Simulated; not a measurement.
# TlBi2: elastic constants

Aim: for TlBi2, compute the elastic constants.

Method: DFT PBE, scalar-relativistic, plane waves, PAW.

2 further runs of the same task are left out: 1 that didn't finish, 1 set aside as unsound or not needed.

**The experiment to reproduce.**

Bismuth forms honeycomb layers with thallium between them, and the Bi–Bi distances within and between layers are nearly equal, which the source takes as a sign of three-dimensional character [1]. Rietveld refinement of powder X-ray data gives $a = 5.68 \pm 0.02$ Å and $c = 3.37 \pm 0.01$ Å [1].

The polycrystals were made with excess Tl to offset losses, annealed at 210 °C and quenched [1]. They are metallic, with a resistivity of about 103.7 $\mu\Omega$ cm at 300 K, of which about 40 $\mu\Omega$ cm is residual [1]. Bulk superconductivity sets in at 6.2 K [1].

With superconductivity suppressed at 2 T, the specific heat below 4 K gives a Sommerfeld coefficient of 8.63 mJ/(mol K$^2$) and a Debye temperature of 104 K, against 83 K from resistivity [1]. The electron–phonon coupling, $\lambda = 1.38$, is derived from the transition temperature and specific-heat jump, with $\mu^* = 0.121$ adopted from earlier work [1]. Taken at face value, it puts the measured Sommerfeld coefficient at about 2.4 times the bare band value.

Sources

[1] "Superconductivity in TlBi$_2$ with a large Kadowaki-Woods ratio" (2022, arXiv:2204.04863)

The values used for the comparison:

“Superconductivity in TlBi2 with a large Kadowaki-Woods ratio”, 2022, arxiv:2204.04863 reports, for a ceramic of TlBi2: debye temperature 104 K.

The results are compared with them further down.

## (1) The structure to begin with

Symmetry: P6/mmm, No. 191, hexagonal system. The conventional cell has a = 5.790 Å, b = 5.790 Å, c = 3.383 Å, α = 90.00°, β = 90.00°, γ = 120.00°. Tl (site symmetry 6/mmm) is surrounded by 2 Tl at 3.38 Å and 12 Bi at 3.75 Å. Bi (site symmetry -6m2) has 5 Bi at 3.34 to 3.38 Å and 6 Tl at 3.75 Å as nearest neighbours.

Coordinates:

```cif
data_structure
_symmetry_space_group_name_H-M 'P6/mmm'
_symmetry_Int_Tables_number 191
_cell_length_a 5.7896
_cell_length_b 5.7896
_cell_length_c 3.3826
_cell_angle_alpha 90.000
_cell_angle_beta 90.000
_cell_angle_gamma 120.000
_cell_volume 98.19
loop_
_atom_site_label
_atom_site_type_symbol
_atom_site_symmetry_multiplicity
_atom_site_Wyckoff_symbol
_atom_site_fract_x
_atom_site_fract_y
_atom_site_fract_z
_atom_site_occupancy
Tl1 Tl 1 a 0.00000 0.00000 0.00000 1
Bi1 Bi 2 d 0.66667 0.33333 0.50000 1
```

It goes back to an entry of the Materials Project.

It is the result of an earlier relaxation at this level (volume 32.73 Å³/atom; gap on the mesh: none (metal)).

## (2) Elastic constants, atoms relaxed

input.yaml

```yaml
crystal:
  lattice:
    - [5.7896099654, 0.0, 0.0]
    - [-2.8948049827, 5.0139493081, 0.0]
    - [0.0, 0.0, 3.3826244961]
  atoms:
    - { symbol: Tl, position: [0.0, 0.0, 0.0] }
    - { symbol: Bi, position: [0.6666666667, 0.3333333333, 0.5] }
    - { symbol: Bi, position: [0.3333333333, 0.6666666667, 0.5] }
basis:
  ecutwfc: 240.0
kpoints:
  mp_grid: { grid: [9, 9, 12] }
hamiltonian:
  xc: pbe
scf:
  occupations: { method: fermi_dirac, width: 0.15 }
output:
  forces: true
  stress: true
  eigenvalues: true
elastic:
  mode: relaxed_ion
  amplitude: 0.005
  stencil: two_point
```

Launch:

```
dft run input.yaml --threads 1 --pin off --max-ram 2560MiB --backend cpu --events-out ev --progress --plain --runs-dir out
```

Standard output:

```text
Warning: basis.ecutwfc = 240 eV is below the records' recommended 420 eV, and the density's cutoff is lower with it unless basis.ecutrho_ratio is high enough to keep the records' density cutoff: compare with a run at a higher cutoff
Warning: RAYON_NUM_THREADS=1 ignored (pool sized by the plan → 1); use --threads N
band count auto-derived: 28 (N_el = 43.0; filled up to band 22; 26 by the electrons, moments and atoms)
Engine: dft, x86_64-unknown-linux-gnu
Pseudopotentials: kind: paw
Pseudopotential: Tl, paw, valence charge 13, recommended cutoff 420 eV (normal), Tl.paw
Pseudopotential: Bi, paw, valence charge 15, recommended cutoff 420 eV (normal), Bi.paw
Functional definition: PBE
  parameter kappa = 0.804
  parameter beta = 0.06672455060314922
  exchange = pbe_x(kappa = kappa, mu = beta*pi^2/3)
  correlation = pbe_c(beta = beta)
Crystal: 3 atoms, lattice volume = 98.194 Å³
Basis set: ecut = 240 eV, 855 PW (Γ), exchange–correlation on 60×60×36 points (8 copies of the dense FFT grid, shifted against one another)
Bands: 28, of which v1, the nominal top of the filled ones, is band 22 counted from 1 (21 counted from 0)
Symmetry: 24 space group operations
Space group: P6/mmm (ITA 191), of the structure as read, at distance tolerance 4.6e-5 Å
k-points: 84 of 972
Non-local potential: Tl, projectors of the file, l = 0: 2, l = 1: 2, l = 2: 2, l = 3: 1
Non-local potential: Bi, projectors of the file, l = 0: 2, l = 1: 2, l = 2: 2, l = 3: 2
PAW form: soft (Blöchl's): semilocal exchange-correlation on the pseudo side does not see the compensation charge
PAW one-centre angular grid: Tl, 590 points (default); XC on 64 Gauss nodes
PAW one-centre angular grid: Bi, 590 points (default); XC on 64 Gauss nodes
Initial density: superposition of atomic densities (neutral atoms: chi_scale 0, normalization atom), corrected by the library's trained network
Initial wavefunctions: pseudopotential atomic-orbital guess
Functional: x = pbe(κ = 0.804, μ = 0.2195149727645171), c = pbe(β = 0.06672455060314922)
SCF iter   1: F=—  HF=-36233.113080 eV  |F-HF|=—  |Δ(HF+E_count)|=         —  Δρ=2.02e-2  dr2=1.76e-1  ethr=1.77e-3  ⟨swp⟩=6.9  Hψ=10116  notcnv=0
preconditioner: auto → Kerker (q_TF=auto, 2.378 Å⁻¹)  [metal: Δε(μ)=0.039 eV  Ē_g=18.354 eV  σ=0.150 eV  W_gap=0.07  n_scr=26 (ndim 8)  ℏωp=24.6 eV  f_vac=0.000  D(μ)=1.47/eV (n_scr^D=6)]
SCF iter   2: F=—  HF=-36233.040218 eV  |F-HF|=—  |Δ(HF+E_count)|=   7.29e-2  Δρ=9.23e-3  dr2=3.04e-2  ethr=4.10e-4  ⟨swp⟩=3.0  Hψ=5143  notcnv=0
SCF iter   3: F=—  HF=-36233.031882 eV  |F-HF|=—  |Δ(HF+E_count)|=   8.34e-3  Δρ=1.36e-3  dr2=9.30e-4  ethr=7.06e-5  ⟨swp⟩=2.0  Hψ=3888  notcnv=0
SCF iter   4: F=—  HF=-36233.032404 eV  |F-HF|=—  |Δ(HF+E_count)|=   5.22e-4  Δρ=1.64e-4  dr2=6.33e-5  ethr=2.16e-6  ⟨swp⟩=2.0  Hψ=3051  notcnv=0
SCF iter   5: F=—  HF=-36233.032359 eV  |F-HF|=—  |Δ(HF+E_count)|=   4.50e-5  Δρ=4.59e-5  dr2=5.45e-6  ethr=1.47e-7  ⟨swp⟩=2.2  Hψ=2872  notcnv=0
SCF iter   6: F=—  HF=-36233.032373 eV  |F-HF|=—  |Δ(HF+E_count)|=   1.38e-5  Δρ=1.07e-5  dr2=1.52e-7  ethr=1.27e-8  ⟨swp⟩=2.0  Hψ=2870  notcnv=0
SCF iter   7: F=—  HF=-36233.032368 eV  |F-HF|=—  |Δ(HF+E_count)|=   4.27e-6  Δρ=3.42e-6  dr2=1.44e-8  ethr=3.54e-10  ⟨swp⟩=2.0  Hψ=3344  notcnv=0  defer=2
SCF iter   8: F=—  HF=-36233.032368 eV  |F-HF|=—  |Δ(HF+E_count)|=   2.17e-9  Δρ=8.27e-7  dr2=1.49e-9  ethr=3.35e-11  ⟨swp⟩=2.0  Hψ=3343  notcnv=0  defer=2
SCF iter   9: F=—  HF=-36233.032368 eV  |F-HF|=—  |Δ(HF+E_count)|=  1.38e-10  Δρ=3.04e-7  dr2=1.59e-10  ethr=3.47e-12  ⟨swp⟩=2.7  Hψ=3796  notcnv=0  defer=2
SCF iter  10: F=—  HF=-36233.032368 eV  |F-HF|=—  |Δ(HF+E_count)|=  1.46e-11  Δρ=5.03e-8  dr2=3.47e-12  ethr=3.70e-13 (applied; sched 1.00e-12)  ⟨swp⟩=2.0  Hψ=2758  notcnv=0  defer=4
SCF iter  11: F=—  HF=-36233.032368 eV  |F-HF|=—  |Δ(HF+E_count)|=    0.00e0  Δρ=1.83e-8  dr2=4.81e-13  ethr=8.08e-15 (applied; sched 1.00e-12)  ⟨swp⟩=2.0  Hψ=3344  notcnv=0  defer=4
SCF iter  12: F=-36233.032368 eV  HF=-36233.032368 eV  |F-HF|=0.00e0  |Δ(HF+E_count)|=  2.18e-11  Δρ=4.07e-9  dr2=1.89e-14  ethr=1.00e-12  ⟨swp⟩=4.3  Hψ=8023  notcnv=0
the search or the solves at the SCF's close seem to have found levels that the self-consistency loop had missed (the run counts 1). By its estimate they hold under 1e-12 electrons; where the run keeps them, the occupations were computed again with them
SCF 1 converged in 12 iterations: F = -36233.032368 eV  dr2 = 1.89e-14
Crystal: 3 atoms, lattice volume = 97.703 Å³
Symmetry: 8 space group operations
k-points: 175 of 972
Initial density: handed on by an earlier stage of this run
Initial wavefunctions: pseudopotential atomic-orbital guess (no wavefunctions were taken with the density)
iter 1 solved again at ethr=8.86e-5 eV; its pass at ethr=3.10e-3 eV (dr2=3.81e-2 eV) is discarded
SCF iter   1: F=—  HF=-36233.053835 eV  |F-HF|=—  |Δ(HF+E_count)|=         —  Δρ=6.81e-3  dr2=3.85e-2  ethr=8.86e-5  ⟨swp⟩=1.1  Hψ=26817  notcnv=0
preconditioner: auto → Kerker (q_TF=auto, 2.379 Å⁻¹)  [metal: Δε(μ)=0.054 eV  Ē_g=18.467 eV  σ=0.150 eV  W_gap=0.09  n_scr=26 (ndim 8)  ℏωp=24.6 eV  f_vac=0.000  D(μ)=1.47/eV (n_scr^D=6)]
SCF iter   2: F=—  HF=-36233.039759 eV  |F-HF|=—  |Δ(HF+E_count)|=   1.41e-2  Δρ=3.35e-3  dr2=1.07e-2  ethr=8.86e-5  ⟨swp⟩=2.0  Hψ=7988  notcnv=0
SCF iter   3: F=—  HF=-36233.034852 eV  |F-HF|=—  |Δ(HF+E_count)|=   4.91e-3  Δρ=5.26e-4  dr2=3.91e-4  ethr=2.50e-5  ⟨swp⟩=2.1  Hψ=8320  notcnv=0
SCF iter   4: F=—  HF=-36233.034753 eV  |F-HF|=—  |Δ(HF+E_count)|=   9.97e-5  Δρ=1.23e-4  dr2=1.93e-5  ethr=9.10e-7  ⟨swp⟩=2.7  Hψ=7933  notcnv=0
SCF iter   5: F=—  HF=-36233.034713 eV  |F-HF|=—  |Δ(HF+E_count)|=   4.01e-5  Δρ=2.90e-5  dr2=8.45e-7  ethr=4.49e-8  ⟨swp⟩=2.2  Hψ=6420  notcnv=0
SCF iter   6: F=—  HF=-36233.034714 eV  |F-HF|=—  |Δ(HF+E_count)|=   1.46e-6  Δρ=5.70e-6  dr2=4.00e-8  ethr=1.96e-9  ⟨swp⟩=2.0  Hψ=6916  notcnv=0
SCF iter   7: F=—  HF=-36233.034714 eV  |F-HF|=—  |Δ(HF+E_count)|=   1.85e-8  Δρ=1.54e-6  dr2=3.31e-9  ethr=9.30e-11  ⟨swp⟩=2.5  Hψ=8041  notcnv=0
SCF iter   8: F=—  HF=-36233.034714 eV  |F-HF|=—  |Δ(HF+E_count)|=  5.46e-10  Δρ=4.91e-7  dr2=2.66e-10  ethr=7.70e-12  ⟨swp⟩=2.0  Hψ=6873  notcnv=0
SCF iter   9: F=—  HF=-36233.034714 eV  |F-HF|=—  |Δ(HF+E_count)|=  4.37e-11  Δρ=1.10e-7  dr2=1.66e-11  ethr=6.19e-13 (applied; sched 1.00e-12)  ⟨swp⟩=2.0  Hψ=6840  notcnv=0
SCF iter  10: F=—  HF=-36233.034714 eV  |F-HF|=—  |Δ(HF+E_count)|=  7.28e-12  Δρ=3.11e-8  dr2=1.27e-12  ethr=3.85e-14 (applied; sched 1.00e-12)  ⟨swp⟩=2.0  Hψ=5862  notcnv=0
SCF iter  11: F=-36233.034714 eV  HF=-36233.034714 eV  |F-HF|=7.28e-12  |Δ(HF+E_count)|=  7.28e-12  Δρ=6.79e-9  dr2=8.16e-14  ethr=1.00e-12  ⟨swp⟩=4.3  Hψ=15437  notcnv=0
SCF 2 converged in 11 iterations: F = -36233.034714 eV  dr2 = 8.16e-14
relax step   1: F+E_penalty+E_count = -36233.03471409 eV  Δ(F+E_penalty+E_count) = +0.000e0 eV  max|allowed force component| = 1.151e-2 eV/Å  Δτ_max = 0.0000 Å  (11 SCF iters, accepted)
[... from here on, the SCF cycles and remarks between the steps are left out ...]
relax step   2: F+E_penalty+E_count = -36233.03474695 eV  Δ(F+E_penalty+E_count) = -3.285e-5 eV  max|allowed force component| = 1.142e-3 eV/Å  Δτ_max = 0.0026 Å  (9 SCF iters, accepted)
relax step   3: F+E_penalty+E_count = -36233.03474727 eV  Δ(F+E_penalty+E_count) = -3.243e-7 eV  max|allowed force component| = 8.010e-6 eV/Å  Δτ_max = 0.0003 Å  (8 SCF iters, accepted)
relax step   1: F+E_penalty+E_count = -36233.03351506 eV  Δ(F+E_penalty+E_count) = +0.000e0 eV  max|allowed force component| = 9.835e-3 eV/Å  Δτ_max = 0.0000 Å  (11 SCF iters, accepted)
relax step   2: F+E_penalty+E_count = -36233.03354076 eV  Δ(F+E_penalty+E_count) = -2.570e-5 eV  max|allowed force component| = 7.013e-4 eV/Å  Δτ_max = 0.0024 Å  (9 SCF iters, accepted)
relax step   3: F+E_penalty+E_count = -36233.03354089 eV  Δ(F+E_penalty+E_count) = -1.325e-7 eV  max|allowed force component| = 4.822e-6 eV/Å  Δτ_max = 0.0002 Å  (8 SCF iters, accepted)
relax step   1: F+E_penalty+E_count = -36233.02714355 eV  Δ(F+E_penalty+E_count) = +0.000e0 eV  max|allowed force component| = 1.404e-4 eV/Å  Δτ_max = 0.0000 Å  (9 SCF iters, accepted)
relax step   2: F+E_penalty+E_count = -36233.02714358 eV  Δ(F+E_penalty+E_count) = -2.447e-8 eV  max|allowed force component| = 1.132e-4 eV/Å  Δτ_max = 0.0001 Å  (6 SCF iters, accepted)
relax step   3: F+E_penalty+E_count = -36233.02714362 eV  Δ(F+E_penalty+E_count) = -4.183e-8 eV  max|allowed force component| = 7.271e-5 eV/Å  Δτ_max = 0.0004 Å  (7 SCF iters, accepted)
relax step   4: F+E_penalty+E_count = -36233.02714362 eV  Δ(F+E_penalty+E_count) = -1.703e-9 eV  max|allowed force component| = 1.663e-5 eV/Å  Δτ_max = 0.0000 Å  (6 SCF iters, accepted)
relax step   1: F+E_penalty+E_count = -36233.02714355 eV  Δ(F+E_penalty+E_count) = +0.000e0 eV  max|allowed force component| = 1.404e-4 eV/Å  Δτ_max = 0.0000 Å  (9 SCF iters, accepted)
relax step   2: F+E_penalty+E_count = -36233.02714358 eV  Δ(F+E_penalty+E_count) = -2.447e-8 eV  max|allowed force component| = 1.132e-4 eV/Å  Δτ_max = 0.0001 Å  (6 SCF iters, accepted)
relax step   3: F+E_penalty+E_count = -36233.02714362 eV  Δ(F+E_penalty+E_count) = -4.184e-8 eV  max|allowed force component| = 7.271e-5 eV/Å  Δτ_max = 0.0004 Å  (7 SCF iters, accepted)
relax step   4: F+E_penalty+E_count = -36233.02714362 eV  Δ(F+E_penalty+E_count) = -1.688e-9 eV  max|allowed force component| = 1.663e-5 eV/Å  Δτ_max = 0.0000 Å  (6 SCF iters, accepted)
iter 1 solved again at ethr=1.04e-12 eV; its pass at ethr=3.10e-3 eV (dr2=4.49e-10 eV) is discarded
SCF iter   1: F=—  HF=-36233.027179 eV  |F-HF|=—  |Δ(HF+E_count)|=         —  Δρ=1.27e-6  dr2=5.06e-10  ethr=1.04e-12  ⟨swp⟩=3.1  Hψ=39775  notcnv=0
SCF iter   2: F=—  HF=-36233.027144 eV  |F-HF|=—  |Δ(HF+E_count)|=   3.55e-5  Δρ=5.27e-7  dr2=7.41e-11  ethr=1.04e-12  ⟨swp⟩=3.2  Hψ=19806  notcnv=0
SCF iter   3: F=—  HF=-36233.027144 eV  |F-HF|=—  |Δ(HF+E_count)|=  8.00e-11  Δρ=3.71e-7  dr2=3.82e-11  ethr=1.72e-13 (applied; sched 1.00e-12)  ⟨swp⟩=1.1  Hψ=7736  notcnv=0
SCF iter   4: F=—  HF=-36233.027144 eV  |F-HF|=—  |Δ(HF+E_count)|=  5.09e-11  Δρ=2.00e-7  dr2=1.24e-11  ethr=8.88e-14 (applied; sched 1.00e-12)  ⟨swp⟩=2.0  Hψ=9023  notcnv=0
SCF iter   5: F=—  HF=-36233.027144 eV  |F-HF|=—  |Δ(HF+E_count)|=  1.46e-11  Δρ=1.63e-7  dr2=8.34e-12  ethr=2.88e-14 (applied; sched 1.00e-12)  ⟨swp⟩=1.0  Hψ=7701  notcnv=0
SCF iter   6: F=—  HF=-36233.027144 eV  |F-HF|=—  |Δ(HF+E_count)|=  2.18e-11  Δρ=1.28e-7  dr2=5.15e-12  ethr=1.94e-14 (applied; sched 1.00e-12)  ⟨swp⟩=1.0  Hψ=7701  notcnv=0
SCF iter   7: F=—  HF=-36233.027144 eV  |F-HF|=—  |Δ(HF+E_count)|=  7.28e-12  Δρ=1.01e-7  dr2=3.17e-12  ethr=1.20e-14 (applied; sched 1.00e-12)  ⟨swp⟩=1.0  Hψ=7703  notcnv=0
SCF iter   8: F=—  HF=-36233.027144 eV  |F-HF|=—  |Δ(HF+E_count)|=  7.28e-12  Δρ=6.52e-8  dr2=1.33e-12  ethr=7.38e-15 (applied; sched 1.00e-12)  ⟨swp⟩=1.1  Hψ=7758  notcnv=0
SCF iter   9: F=—  HF=-36233.027144 eV  |F-HF|=—  |Δ(HF+E_count)|=  7.28e-12  Δρ=3.52e-8  dr2=3.87e-13  ethr=3.08e-15 (applied; sched 1.00e-12)  ⟨swp⟩=2.0  Hψ=8832  notcnv=0
SCF iter  10: F=-36233.027144 eV  HF=-36233.027144 eV  |F-HF|=7.28e-12  |Δ(HF+E_count)|=    0.00e0  Δρ=3.24e-10  dr2=1.61e-16  ethr=1.00e-12  ⟨swp⟩=2.8  Hψ=26015  notcnv=0
SCF 21 converged in 10 iterations: F = -36233.027144 eV  dr2 = 1.61e-16
SCF converged after 12 iterations
Free energy (F): -36233.032368 eV
Harris-Foulkes:  -36233.032368 eV  (|F-HF|=0.00e0)
Internal energy: -36232.921675 eV  (E = F + TS)
E sigma→0 (E₀):  -36232.977022 eV
Entropy (-TS):   -0.110693 eV (-36.898 meV/atom)
Fermi energy:    10.262835 eV
--- Per-component energies (eV) ---
  E_band       = -208.110054
  E_kinetic    = 956.012677
  E_local      = -3847.114925  (includes V_loc(G=0)·N_el)
  E_nonlocal   = 1410.786251
  E_hartree    = 1271.157453
  E_xc         = -537.120322
  E_vxc        = -435.303886  (∫ρ·V_xc dr)
  E_paw        = -31480.354302  (= ΣΔE_a)
  E_vpaw       = -834.791783  (= ΣTr[D̂ρ^β])
  E_aug_tail   = -0.013296  (compensation charges beyond the density's cutoff)
  E_ewald      = -4006.275211
  E_smearing   = -0.110693  (= −TS)
  E_closure    = 0.000000  (closes the sum)
  Σ components = -36233.032368   (vs F -36233.032368, Δ=0.00e0)
--- Forces (eV/Å), atoms counted from 1 ---
  atom   1  Tl    -0.00000000     0.00000000     0.00000000
  atom   2  Bi    -0.00000000    -0.00000000     0.00000000
  atom   3  Bi     0.00000000     0.00000000     0.00000000
  max |Σ_I F_I| component: 1.85e-17 eV/Å
--- Stress (GPa, compression-positive) ---
        0.004010       0.000000       0.000000
        0.000000       0.004010       0.000000
        0.000000       0.000000       0.005073
  P = ⅓ Tr σ = 0.0044 GPa (0.044 kbar)
--- Band table (eV; the first three rows and the last of 84) ---
  k-point 0: bands = ["-12.9858", "-12.9146", "-12.8815", "-12.8815", "-12.8763", "-12.8763", "-12.8716", "-12.8716", "-12.7343", "-12.7343", "-2.4899", "-1.8044", "-1.5255", "-1.5255", "-1.3774", "-1.3774", "0.1945", "4.1393", "7.1697", "7.1697", "8.4568", "8.4568", "12.7826", "15.6819", "16.4896", "16.4896", "16.9034", "19.0408"]
[... 3 lines left out ...]
--- Elastic constants: 3 strain directions × 2 members + reference (group order 24) ---
  dense FFT box of the reference and of every strained cell: 30×30×18
  strains applied: 11, 33, 23; error gains: componentwise 1.00 (the most a stress slope's error grows in a printed constant), spectral 1.41 (1 for all six strains in a standard setting)
  C = ∂σ_k/∂η_j (tension-positive GPa; Voigt order 11 22 33 23 13 12):
        61.112     42.625     18.267      0.000      0.000      0.000
        42.625     61.112     18.267      0.000      0.000      0.000
        19.009     19.009     73.646      0.000      0.000      0.000
         0.000      0.000      0.000      7.042      0.000      0.000
         0.000      0.000      0.000      0.000      7.042      0.000
         0.000      0.000      0.000      0.000      0.000      9.243
  reference stress σ⁰ (GPa):     -0.004     -0.004     -0.005     -0.000     -0.000     -0.000
  C* (energy form; C + prestress term) asymmetry max|C*_kj − C*_jk| = 7.417e-1 GPa — a small one proves nothing (zero by symmetry where the batch's group is 432, −43m or m−3m); a large one is finite-difference/SCF noise where every solve meets its electron count
  moduli (Voigt/Reuss/Hill, GPa): K = 39.52/39.35/39.44   G = 12.40/9.35/10.88   E = 29.88   ν = 0.374
  mechanically stable: yes (min eigenvalue of sym C = 7.04 GPa)
  the stresses are not corrected for the forces that the relaxations left standing (`elastic.f_tol`)
  strain η (Voigt 11):  stress-route row diagonal C_11 = 61.11 GPa, energy-path curvature d²(F+E_count+ΔE)/dδ²/Ω₀ = 55.83 GPa
         δ    σ_11 (GPa)             F (eV)   n_scf  n_hpsi   n_pw
    -5.000e-3      -0.3025      -36233.0347473      10   93705    855   relax 3 steps, max|allowed force component| 8.01e-6 eV/Å
     5.000e-3       0.3086      -36233.0335409      10   94109    855   relax 3 steps, max|allowed force component| 4.82e-6 eV/Å
  strain η (Voigt 33):  stress-route row diagonal C_33 = 73.65 GPa, energy-path curvature d²(F+E_count+ΔE)/dδ²/Ω₀ = 62.50 GPa
         δ    σ_33 (GPa)             F (eV)   n_scf  n_hpsi   n_pw
    -5.000e-3      -0.3941      -36233.0257346       9   45018    855   relax 0 steps, max|allowed force component| 1.05e-16 eV/Å
     5.000e-3       0.3424      -36233.0274761       9   45232    855   relax 0 steps, max|allowed force component| 1.42e-16 eV/Å
  strain η (Voigt 23):  stress-route row diagonal C_44 = 7.04 GPa, energy-path curvature d²(F+E_count+ΔE)/dδ²/Ω₀ = 4.37 GPa
         δ    σ_23 (GPa)             F (eV)   n_scf  n_hpsi   n_pw
    -5.000e-3      -0.0352      -36233.0271436      10  146959    855   relax 4 steps, max|allowed force component| 1.66e-5 eV/Å
     5.000e-3       0.0352      -36233.0271436      10  147012    855   relax 4 steps, max|allowed force component| 1.66e-5 eV/Å
```

Run time: 2.5 min. Hardware: 1 thread of Intel Xeon 6975P-C (Granite Rapids), shared host; peak memory 0.57 GiB.

What follows for a polycrystal (Hill averages; density 10.524 g/cm³):

| quantity | value |
| --- | --- |
| bulk modulus B | 39.4 GPa |
| shear modulus G | 10.9 GPa |
| B/G | 3.63 |
| universal anisotropy index | 1.63 |
| sound speeds v_l, v_t | 2264, 1017 m/s |
| Debye temperature Θ | 107 K |

Young's modulus by Cartesian direction:

```
direction  E (GPa)
(1, 0, 0)       31
(0, 1, 0)       31
(0, 0, 1)       67
(1, 1, 0)       31
(1, 0, 1)       22
(0, 1, 1)       22
(1, 1, 1)       22
```

## (3) Outcome

| quantity | value |
| --- | --- |
| C11, C12, C44 (relaxed-ion) | 61, 43, 7 GPa |
| C33, C13, C66 (relaxed-ion) | 74, 18, 9 GPa |
| B, G, E (Hill) (relaxed-ion) | 39, 11, 30 GPa |
| Poisson ratio (relaxed-ion) | 0.37 |
| Debye temperature | 107 K |

It is stable against strain: the least eigenvalue of C is 7 GPa. B/G = 3.63 lies over 1.75, which by Pugh's rule of thumb suggests ductile behaviour; Young's modulus ranges from about 21 to 67 GPa with direction. Against the measured Debye temperature of TlBi2, 104 K (ceramic; “Superconductivity in TlBi2 with a large Kadowaki-Woods ratio”, 2022, arxiv:2204.04863), the calculated 107 K is off by +2.6 %. Spin-orbit coupling is left out for Bi, Tl. The settings are coarse, so take the values as rough.
